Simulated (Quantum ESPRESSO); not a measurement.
# GaSb3 (Fm-3m) in Quantum ESPRESSO: equation of state

How stiff is GaSb3 in PBEsol, and what volume does it want? The cell is scaled to several volumes.

Program: Quantum ESPRESSO 7.5. These are calculated values, not measurements. Logs are shortened: lines on timing, memory, paths and dates and some standing lists are left out, and cuts for length are marked.

### 1 The crystal as given

It takes space group Fm-3m (No. 225, cubic). The conventional cell has a = 7.461 Å, b = 7.461 Å, c = 7.461 Å, α = 90.00°, β = 90.00°, γ = 90.00°. Around Sb (site symmetry m-3m) lie 8 Sb at 3.23 Å. Sb (site symmetry -43m) has 4 Sb at 3.23 Å and 4 Ga at 3.23 Å as nearest neighbours. Around Ga (site symmetry m-3m) lie 8 Sb at 3.23 Å.

The cell comes from a database or a generator and needn't be the stable form of this composition.

### 2 Single point, PBEsol, 24.40 Å³/atom

Input file pw.in:

```
&CONTROL
  calculation = 'scf'
  prefix = 'pwscf'
  outdir = './tmp'
  pseudo_dir = './pseudo'
  tprnfor = .true.
  tstress = .true.
  disk_io = 'nowf'
/
&SYSTEM
  ibrav = 0
  nat = 4
  ntyp = 2
  ecutwfc = 56
  ecutrho = 448
  nbnd = 43
  occupations = 'smearing'
  smearing = 'fd'
  degauss = 0.00367493
/
&ELECTRONS
  conv_thr = 8d-10
  electron_maxstep = 120
  mixing_beta = 0.5
/
ATOMIC_SPECIES
Sb   121.7600 sb_pbesol_v1.4.uspp.F.UPF
Ga    69.7230 ga_pbesol_v1.4.uspp.F.UPF
CELL_PARAMETERS angstrom
   0.0000000000    3.6544390392    3.6544390392
   3.6544390392    0.0000000000    3.6544390392
   3.6544390392    3.6544390392    0.0000000000
ATOMIC_POSITIONS crystal
Sb     0.5000000000    0.5000000000    0.5000000000
Sb     0.7500000000    0.7500000000    0.7500000000
Sb     0.2500000000    0.2500000000    0.2500000000
Ga     0.0000000000    0.0000000000    0.0000000000
K_POINTS automatic
6 6 6 0 0 0
```

Potentials or basis: GBRV 1.5 PBEsol.

Launch:

```console
$ OMP_NUM_THREADS=1 mpirun -n 2 pw.x -nk 2 -in pw.in > pw.out
```

pw.out:

```text
This program is part of the open-source Quantum ESPRESSO suite
     for quantum simulation of materials; please cite
         "P. Giannozzi et al., J. Phys.:Condens. Matter 21 395502 (2009);
         "P. Giannozzi et al., J. Phys.:Condens. Matter 29 465901 (2017);
         "P. Giannozzi et al., J. Chem. Phys. 152 154105 (2020);
     in publications or presentations arising from this work. More details at

     Message from routine setup:
     using ibrav=0 with symmetry is DISCOURAGED, use correct ibrav instead

     K-points division:     npool     =       2
     Subspace diagonalization in iterative solution of the eigenvalue problem:
     a serial algorithm will be used

     G-vector sticks info
     --------------------
     sticks:   dense  smooth     PW     G-vecs:    dense   smooth      PW
     Sum        2929    1483    433               105395    37309    5817

     Using Slab Decomposition

     bravais-lattice index     =            0
     lattice parameter (alat)  =       9.7664  a.u.
     unit-cell volume          =     658.7017 (a.u.)^3
     number of atoms/cell      =            4
     number of atomic types    =            2
     number of electrons       =        64.00
     number of Kohn-Sham states=           43
     kinetic-energy cutoff     =      56.0000  Ry
     charge density cutoff     =     448.0000  Ry
     scf convergence threshold =      8.0E-10
     mixing beta               =       0.5000
     number of iterations used =            8  plain     mixing
     Exchange-correlation= SLA  PW   PSX  PSC
                           (   1   4  10   8   0   0   0)

     celldm(1)=   9.766402  celldm(2)=   0.000000  celldm(3)=   0.000000
     celldm(4)=   0.000000  celldm(5)=   0.000000  celldm(6)=   0.000000

     crystal axes: (cart. coord. in units of alat)
               a(1) = (   0.000000   0.707107   0.707107 )
               a(2) = (   0.707107   0.000000   0.707107 )
               a(3) = (   0.707107   0.707107   0.000000 )

     reciprocal axes: (cart. coord. in units 2 pi/alat)
               b(1) = ( -0.707107  0.707107  0.707107 )
               b(2) = (  0.707107 -0.707107  0.707107 )
               b(3) = (  0.707107  0.707107 -0.707107 )

     PseudoPot. # 1 for Sb read from file:
     sb_pbesol_v1.4.uspp.F.UPF
     Pseudo is Ultrasoft + core correction, Zval = 15.0
     Generated by new atomic code, or converted to UPF format
     Using radial grid of  891 points,  6 beta functions with:
                l(1) =   0
                l(2) =   0
                l(3) =   1
                l(4) =   1
                l(5) =   2
                l(6) =   2
     Q(r) pseudized with  8 coefficients,  rinner =    1.350   1.350   1.350
                                                       1.350   1.350

     PseudoPot. # 2 for Ga read from file:
     ga_pbesol_v1.4.uspp.F.UPF
     Pseudo is Ultrasoft + core correction, Zval = 19.0
     Generated by new atomic code, or converted to UPF format
     Using radial grid of  871 points,  6 beta functions with:
                l(1) =   0
                l(2) =   0
                l(3) =   1
                l(4) =   1
                l(5) =   2
                l(6) =   2
     Q(r) pseudized with  8 coefficients,  rinner =    1.250   1.250   1.250
                                                       1.250   1.250

     atomic species   valence    mass     pseudopotential
     Sb               15.00   121.76000     Sb( 1.00)
     Ga               19.00    69.72300     Ga( 1.00)

     48 Sym. Ops., with inversion, found

   Cartesian axes

     site n.     atom                  positions (alat units)
         1        Sb     tau(   1) = (   0.7071068   0.7071068   0.7071068  )
         2        Sb     tau(   2) = (   1.0606602   1.0606602   1.0606602  )
         3        Sb     tau(   3) = (   0.3535534   0.3535534   0.3535534  )
         4        Ga     tau(   4) = (   0.0000000   0.0000000   0.0000000  )

     number of k points=    16  Fermi-Dirac smearing, width (Ry)=  0.0037
                       cart. coord. in units 2pi/alat
        k(    1) = (   0.0000000   0.0000000   0.0000000), wk =   0.0092593
        k(    2) = (   0.1178511   0.1178511  -0.1178511), wk =   0.0740741
        k(    3) = (   0.2357023   0.2357023  -0.2357023), wk =   0.0740741
        k(    4) = (  -0.3535534  -0.3535534   0.3535534), wk =   0.0370370
        k(    5) = (   0.2357023   0.0000000  -0.0000000), wk =   0.0555556
        k(    6) = (   0.3535534   0.1178511  -0.1178511), wk =   0.2222222
[... 8 lines left out ...]
        k(   15) = (  -0.1178511  -0.3535534   0.5892557), wk =   0.2222222
        k(   16) = (  -0.7071068   0.2357023   0.0000000), wk =   0.1111111

     Dense  grid:   105395 G-vectors     FFT dimensions: (  72,  72,  72)

     Smooth grid:    37309 G-vectors     FFT dimensions: (  48,  48,  48)

     Initial potential from superposition of free atoms

     starting charge      60.0000, renormalised to      64.0000
     Starting wfcs are   39 randomized atomic wfcs +    4 random wfcs

     Self-consistent Calculation

     iteration #  1     ecut=    56.00 Ry     beta= 0.50
     Davidson diagonalization with overlap
     ethr =  1.00E-02,  avg # of iterations =  6.6

     total energy              =    -909.90697825 Ry
     estimated scf accuracy    <      90.48039792 Ry
[... 99 lines left out ...]
     iteration # 16     ecut=    56.00 Ry     beta= 0.50
     Davidson diagonalization with overlap
     ethr =  1.90E-12,  avg # of iterations =  3.4

     End of self-consistent calculation

          k = 0.0000 0.0000 0.0000 (  4645 PWs)   bands (ev):

   -82.4317 -82.4317 -82.4317 -17.4283 -17.4283 -17.4283 -17.4185 -17.4185
   -17.2210 -17.2210 -17.2182 -17.2182 -17.2182 -17.1882 -17.1882 -17.1882
   -17.1816 -17.1816  -2.9544  -2.9544  -2.9544  -2.9386  -2.9386  -1.0347
     4.3115   5.3981   8.9768   9.1417   9.1417   9.1417   9.3200   9.3200
     9.3200  11.0795  11.0795  11.0795  15.2850  15.2850  19.1141  19.1141
    19.1141  24.3546  24.3547

          k = 0.1179 0.1179-0.1179 (  4681 PWs)   bands (ev):

   -82.4317 -82.4317 -82.4317 -17.4295 -17.4295 -17.4276 -17.4174 -17.4174
   -17.2196 -17.2196 -17.2155 -17.2155 -17.2140 -17.1931 -17.1895 -17.1895
   -17.1839 -17.1839  -2.9561  -2.9536  -2.9536  -2.9389  -2.9389  -0.8080
     3.9124   4.9138   7.9590   8.5295   8.5295   8.6688   9.7995   9.7995
    11.1824  11.1824  11.4097  12.7262  16.2005  16.2005  17.3740  18.5362
    18.5362  22.8247  22.8247

          k = 0.2357 0.2357-0.2357 (  4669 PWs)   bands (ev):

   -82.4317 -82.4317 -82.4317 -17.4320 -17.4320 -17.4257 -17.4150 -17.4150
   -17.2138 -17.2138 -17.2112 -17.2112 -17.2060 -17.2033 -17.1944 -17.1944
   -17.1885 -17.1885  -2.9599  -2.9522  -2.9522  -2.9393  -2.9393  -0.1443
     2.6142   4.4432   7.0045   8.1815   8.1815   9.3608   9.3608   9.7855
    12.4830  12.4830  14.0201  14.2419  15.9519  16.6976  16.6976  18.3489
    18.3489  22.7395  22.7406

          k =-0.3536-0.3536 0.3536 (  4626 PWs)   bands (ev):

   -82.4317 -82.4317 -82.4317 -17.4332 -17.4332 -17.4245 -17.4138 -17.4138
   -17.2093 -17.2093 -17.2090 -17.2049 -17.2049 -17.2029 -17.2029 -17.2015
   -17.1904 -17.1904  -2.9621  -2.9517  -2.9517  -2.9394  -2.9394   0.6181
     1.5159   4.3327   6.6624   8.1095   8.1095   9.0660   9.0660  11.6275
    11.9663  14.0434  14.0434  14.9009  14.9009  15.9727  17.5372  21.1074
    21.1150  21.1150  21.8472

          k = 0.2357 0.0000-0.0000 (  4661 PWs)   bands (ev):

   -82.4317 -82.4317 -82.4317 -17.4304 -17.4304 -17.4262 -17.4174 -17.4168
   -17.2225 -17.2191 -17.2142 -17.2129 -17.2129 -17.1926 -17.1907 -17.1907
   -17.1870 -17.1817  -2.9572  -2.9529  -2.9529  -2.9400  -2.9384  -0.7321
     3.9304   4.7478   7.6451   7.7049   7.7049  10.0609  10.1395  10.6201
    10.6201  11.7661  12.1316  12.1316  15.5580  17.2354  17.7255  17.9703
    17.9703  22.2600  23.5252

          k = 0.3536 0.1179-0.1179 (  4664 PWs)   bands (ev):

   -82.4317 -82.4317 -82.4317 -17.4326 -17.4317 -17.4251 -17.4158 -17.4147
   -17.2214 -17.2164 -17.2092 -17.2087 -17.2070 -17.1999 -17.1968 -17.1920
   -17.1889 -17.1845  -2.9596  -2.9524  -2.9515  -2.9411  -2.9385  -0.2103
     3.1724   4.0600   6.4669   7.2799   8.3292   9.4106  10.6286  10.6574
    12.0383  12.9733  13.3567  14.2997  15.4076  16.3661  16.8016  17.8544
    19.4382  21.5940  21.9664
[... 12 lines left out ...]
   -82.4317 -82.4317 -82.4317 -17.4328 -17.4316 -17.4264 -17.4141 -17.4140
   -17.2159 -17.2120 -17.2108 -17.2059 -17.2046 -17.2033 -17.1996 -17.1951
   -17.1903 -17.1878  -2.9594  -2.9537  -2.9512  -2.9401  -2.9398   0.3522
     2.2666   3.7248   6.1449   7.7905   8.3486   9.9409   9.9755  11.0459
    12.0525  12.4398  14.4063  14.9730  15.8791  16.7089  17.1727  19.1689
    20.5566  21.1909  21.3869

          k = 0.0000-0.2357 0.2357 (  4677 PWs)   bands (ev):

   -82.4317 -82.4317 -82.4317 -17.4311 -17.4306 -17.4269 -17.4161 -17.4157
   -17.2199 -17.2162 -17.2123 -17.2117 -17.2078 -17.1977 -17.1941 -17.1932
   -17.1864 -17.1852  -2.9576  -2.9534  -2.9526  -2.9398  -2.9391  -0.4333
     3.4396   4.1920   6.9768   8.2593   8.5890   8.6199   9.7547  10.7854
    11.1596  12.1875  13.4005  13.6883  15.4295  17.0134  17.4667  18.0030
    18.5336  21.6010  21.9031

          k = 0.4714 0.0000-0.0000 (  4648 PWs)   bands (ev):

   -82.4317 -82.4317 -82.4317 -17.4341 -17.4341 -17.4220 -17.4156 -17.4131
   -17.2256 -17.2175 -17.2079 -17.2079 -17.2038 -17.2034 -17.1958 -17.1908
   -17.1908 -17.1820  -2.9629  -2.9499  -2.9499  -2.9435  -2.9379   0.1631
     3.3102   3.3751   6.0883   6.7094   6.7094  11.3276  11.7748  11.7748
    12.3954  13.5645  14.4930  14.4930  15.3788  15.9302  15.9302  16.3795
    19.7367  21.4368  21.6297
[... 12 lines left out ...]
   -82.4317 -82.4317 -82.4317 -17.4344 -17.4303 -17.4270 -17.4138 -17.4126
   -17.2156 -17.2151 -17.2132 -17.2106 -17.2053 -17.2010 -17.1948 -17.1933
   -17.1896 -17.1872  -2.9593  -2.9548  -2.9496  -2.9427  -2.9393   1.1942
     2.0263   2.7146   5.3655   6.9923   9.8321   9.9375  10.3538  11.4621
    12.2972  12.9876  14.6915  15.2923  16.8366  17.0751  17.3637  19.9349
    20.1775  20.4891  20.8120

          k =-0.7071 0.0000 0.0000 (  4720 PWs)   bands (ev):

   -82.4317 -82.4317 -82.4317 -17.4357 -17.4357 -17.4200 -17.4148 -17.4112
   -17.2272 -17.2168 -17.2092 -17.2092 -17.2090 -17.1998 -17.1983 -17.1873
   -17.1873 -17.1821  -2.9658  -2.9482  -2.9482  -2.9457  -2.9377   1.4584
     1.7312   3.1553   5.5838   6.3682   6.3682  12.7091  13.0342  13.0342
    13.0761  13.8635  13.8635  14.1223  15.7839  17.0379  17.0379  17.6204
    17.9239  19.2312  19.6807
[... 12 lines left out ...]
   -82.4317 -82.4317 -82.4317 -17.4347 -17.4295 -17.4274 -17.4138 -17.4126
   -17.2153 -17.2152 -17.2133 -17.2111 -17.2056 -17.1976 -17.1958 -17.1934
   -17.1929 -17.1854  -2.9585  -2.9560  -2.9492  -2.9427  -2.9392   1.2187
     1.9030   2.9065   4.9942   8.2598   8.3034  10.0855  10.1530  11.9469
    12.3923  13.8477  14.1915  15.3040  16.3367  16.8262  17.0492  20.1062
    20.2007  20.3306  20.6629

          k =-0.7071 0.2357 0.0000 (  4662 PWs)   bands (ev):

   -82.4317 -82.4317 -82.4317 -17.4355 -17.4320 -17.4242 -17.4142 -17.4118
   -17.2216 -17.2151 -17.2135 -17.2109 -17.2031 -17.2022 -17.1961 -17.1917
   -17.1875 -17.1843  -2.9618  -2.9530  -2.9482  -2.9443  -2.9386   1.7462
     1.8003   2.5225   4.6941   7.6083   8.0911  10.1306  10.7014  13.2490
    13.7916  14.0424  14.2108  15.1423  15.7723  16.3504  16.3778  19.2656
    19.6923  20.2657  20.7226

     the Fermi energy is    12.0202 ev

!    total energy              =    -968.74347562 Ry
     estimated scf accuracy    <          1.0E-10 Ry
     smearing contrib. (-TS)   =      -0.00252372 Ry
     internal energy E=F+TS    =    -968.74095190 Ry

     The total energy is F=E-TS. E is the sum of the following terms:
     one-electron contribution =    -566.64880814 Ry
     hartree contribution      =     319.47188192 Ry
     xc contribution           =    -178.73788747 Ry
     ewald contribution        =    -542.82613821 Ry

     convergence has been achieved in  16 iterations

     Forces acting on atoms (cartesian axes, Ry/au):

     atom    1 type  1   force =     0.00000000   -0.00000000   -0.00000000
     atom    2 type  1   force =     0.00000000   -0.00000000   -0.00000000
     atom    3 type  1   force =     0.00000000    0.00000000    0.00000000
     atom    4 type  2   force =     0.00000000   -0.00000000   -0.00000000

     Total force =     0.000000     Total SCF correction =     0.000000

     Computing stress (Cartesian axis) and pressure

          total   stress  (Ry/bohr**3)                   (kbar)     P=       -2.79
  -0.00001897  -0.00000000  -0.00000000           -2.79       -0.00       -0.00
  -0.00000000  -0.00001897  -0.00000000           -0.00       -2.79       -0.00
  -0.00000000  -0.00000000  -0.00001897           -0.00       -0.00       -2.79

=------------------------------------------------------------------------------=
   JOB DONE.
=------------------------------------------------------------------------------=
```

It took 61 s on 2 MPI ranks of Arm Neoverse V2, shared host; peak memory 0.56 GiB.

What came out:

```yaml
Free_energy: -13180.4264 eV
Pressure: -0.3 GPa
Band_gap_on_the_k_mesh: none (metal or under the smearing width)
```

### 3 Single point, PBEsol, 24.92 Å³/atom

Edit pw.in of step 2 so:

```diff
@@ -29,5 +29,5 @@
 CELL_PARAMETERS angstrom
-   0.0000000000    3.6544390392    3.6544390392
-   3.6544390392    0.0000000000    3.6544390392
-   3.6544390392    3.6544390392    0.0000000000
+   0.0000000000    3.6801753734    3.6801753734
+   3.6801753734    0.0000000000    3.6801753734
+   3.6801753734    3.6801753734    0.0000000000
 ATOMIC_POSITIONS crystal
```

Potentials or basis: GBRV 1.5 PBEsol.

Launch:

```console
$ OMP_NUM_THREADS=1 mpirun -n 2 pw.x -nk 2 -in pw.in > pw.out
```

Run time: 58 s. Hardware: 2 MPI ranks of Arm Neoverse V2, shared host; peak memory 0.56 GiB.

The run converged. Its results:

| Item | Value |
| --- | --- |
| Free energy | -13180.4152 eV |
| Pressure | -1.5 GPa |
| Band gap on the k mesh | none (metal or under the smearing width) |

### 4 Single point, PBEsol, 25.44 Å³/atom

Edit pw.in of step 3 so:

```diff
@@ -29,5 +29,5 @@
 CELL_PARAMETERS angstrom
-   0.0000000000    3.6801753734    3.6801753734
-   3.6801753734    0.0000000000    3.6801753734
-   3.6801753734    3.6801753734    0.0000000000
+   0.0000000000    3.7055566952    3.7055566952
+   3.7055566952    0.0000000000    3.7055566952
+   3.7055566952    3.7055566952    0.0000000000
 ATOMIC_POSITIONS crystal
```

Launch:

```console
$ OMP_NUM_THREADS=1 mpirun -n 2 pw.x -nk 2 -in pw.in > pw.out
```

Run time: 59 s. Hardware: 2 MPI ranks of Arm Neoverse V2, shared host; peak memory 0.58 GiB.

It converged, with:

- Free energy: -13180.3899 eV
- Pressure: -2.5 GPa
- Band gap on the k mesh: none (metal or under the smearing width)

### 5 Single point, PBEsol, 25.96 Å³/atom

Edit pw.in of step 4 so:

```diff
@@ -29,5 +29,5 @@
 CELL_PARAMETERS angstrom
-   0.0000000000    3.7055566952    3.7055566952
-   3.7055566952    0.0000000000    3.7055566952
-   3.7055566952    3.7055566952    0.0000000000
+   0.0000000000    3.7305950000    3.7305950000
+   3.7305950000    0.0000000000    3.7305950000
+   3.7305950000    3.7305950000    0.0000000000
 ATOMIC_POSITIONS crystal
```

Launch:

```console
$ OMP_NUM_THREADS=1 mpirun -n 2 pw.x -nk 2 -in pw.in > pw.out
```

Wall time 68 s (2 MPI ranks of Arm Neoverse V2, shared host); peak memory 0.58 GiB.

Results (log left out):

```yaml
Free_energy: -13180.3523 eV
Pressure: -3.3 GPa
Band_gap_on_the_k_mesh: none (metal or under the smearing width)
```

### 6 Single point, PBEsol, 26.48 Å³/atom

Edit pw.in of step 5 so:

```diff
@@ -29,5 +29,5 @@
 CELL_PARAMETERS angstrom
-   0.0000000000    3.7305950000    3.7305950000
-   3.7305950000    0.0000000000    3.7305950000
-   3.7305950000    3.7305950000    0.0000000000
+   0.0000000000    3.7553016472    3.7553016472
+   3.7553016472    0.0000000000    3.7553016472
+   3.7553016472    3.7553016472    0.0000000000
 ATOMIC_POSITIONS crystal
```

Potentials or basis: GBRV 1.5 PBEsol.

Launch:

```console
$ OMP_NUM_THREADS=1 mpirun -n 2 pw.x -nk 2 -in pw.in > pw.out
```

Run time: 65 s. Hardware: 2 MPI ranks of Arm Neoverse V2, shared host; peak memory 0.6 GiB.

The run converged. Its results:

```
Free energy            : -13180.3037 eV
Pressure               : -4.2 GPa
Band gap on the k mesh : none (metal or under the smearing width)
```

### 7 Single point, PBEsol, 27.00 Å³/atom

Edit pw.in of step 6 so:

```diff
@@ -29,5 +29,5 @@
 CELL_PARAMETERS angstrom
-   0.0000000000    3.7553016472    3.7553016472
-   3.7553016472    0.0000000000    3.7553016472
-   3.7553016472    3.7553016472    0.0000000000
+   0.0000000000    3.7796874061    3.7796874061
+   3.7796874061    0.0000000000    3.7796874061
+   3.7796874061    3.7796874061    0.0000000000
 ATOMIC_POSITIONS crystal
```

Launch:

```console
$ OMP_NUM_THREADS=1 mpirun -n 2 pw.x -nk 2 -in pw.in > pw.out
```

Wall time 78 s (2 MPI ranks of Arm Neoverse V2, shared host); peak memory 0.6 GiB.

The run converged. Its results:

- Free energy: -13180.2450 eV
- Pressure: -4.9 GPa
- Band gap on the k mesh: none (metal or under the smearing width)

### 8 Single point, PBEsol, 27.52 Å³/atom

Edit pw.in of step 7 so:

```diff
@@ -29,5 +29,5 @@
 CELL_PARAMETERS angstrom
-   0.0000000000    3.7796874061    3.7796874061
-   3.7796874061    0.0000000000    3.7796874061
-   3.7796874061    3.7796874061    0.0000000000
+   0.0000000000    3.8037624973    3.8037624973
+   3.8037624973    0.0000000000    3.8037624973
+   3.8037624973    3.8037624973    0.0000000000
 ATOMIC_POSITIONS crystal
```

Launch:

```console
$ OMP_NUM_THREADS=1 mpirun -n 2 pw.x -nk 2 -in pw.in > pw.out
```

Run time: 78 s. Hardware: 2 MPI ranks of Arm Neoverse V2, shared host; peak memory 0.62 GiB.

Results (log left out):

| Property | Result |
| --- | --- |
| Free energy | -13180.1770 eV |
| Pressure | -5.6 GPa |
| Band gap on the k mesh | none (metal or under the smearing width) |

### 9 Equation of state, PBEsol

Potentials or basis: GBRV 1.5 PBEsol.

This step only gathers the single runs of the series.

Results:

| Quantity | Value |
| --- | --- |
| Equilibrium volume | 24.27 Å³/atom (rough: see the caveat) |
| Bulk modulus | 56 GPa (rough) |

Energy against volume, from the lowest point:
| volume (Å³/atom) | energy (meV/atom) |
| --- | --- |
| 24.402 | 0.00 |
| 24.922 | 2.82 |
| 25.441 | 9.14 |
| 25.960 | 18.53 |
| 26.479 | 30.68 |
| 26.998 | 45.36 |
| 27.518 | 62.35 |

Caveat: the minimum lies near or beyond the end of the volumes run.
